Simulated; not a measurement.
Program: an electronic-structure code.

Input:

```yaml
crystal:
  lattice:
    - [-3.310699, -1.911433, 6.443291]
    - [3.310699, -1.911433, 6.443291]
    - [0.0, 3.822866, 6.443291]
  atoms:
    - { symbol: Mo, position: [-0.0905426, -0.09004998, 0.12792672] }
    - { symbol: S, position: [0.23731064, 0.16424943, 0.31531303] }
    - { symbol: S, position: [0.29925508, 0.42777149, 0.48678975] }
    - { symbol: Mo, position: [0.52308927, 0.43494234, -0.00110164] }
    - { symbol: S, position: [0.57306352, 0.68312654, 0.34735171] }
    - { symbol: S, position: [0.84201795, 1.01927845, 0.4166724] }
    - { symbol: Mo, position: [0.47769301, 0.00128362, 0.50754488] }
    - { symbol: S, position: [0.68968336, 0.13768367, 0.88681979] }
    - { symbol: S, position: [0.85358443, 0.41062929, 0.90617739] }
    - { symbol: Mo, position: [-0.03099917, 0.45120135, 0.49459709] }
    - { symbol: S, position: [0.29440676, 0.73658585, 0.73003463] }
    - { symbol: S, position: [0.35391831, 0.90836778, 0.95519743] }
basis:
  ecutwfc: 500.0
kpoints:
  mp_grid: { grid: [3, 3, 3] }
hamiltonian:
  xc: r2scan
  pseudopotentials: { kind: paw, paw: { folder: soft_1 } }
scf:
  occupations: { method: fermi_dirac, width: 0.36 }
  lower_state_search: "off"
  max_iter: 64
md:
  timestep: 1.5
  n_steps: 25
  ensemble: nve
  temperature: 3360.0
  initial_velocities: maxwell_boltzmann
  seed: 979526
  friction: 0.01
```

Run as:

```bash
$ dft run input.yaml --threads 4 --pin off --max-ram 10240MiB --backend cpu --events-out ev --progress --plain --runs-dir out
```

**Question.** What happens when this is run?

**Answer.** The input was rejected before any iteration.

```
Error: invalid value for `md.friction`: only applies to ensemble: nvt_langevin or npt_langevin — drop it or switch ensemble
```

The r2SCAN dynamics run behind this (12 atoms in its input) lasted 0.03 s of wall time on 4 threads of Arm Neoverse V1. The host was shared, so the time is rough. The program was a development build.
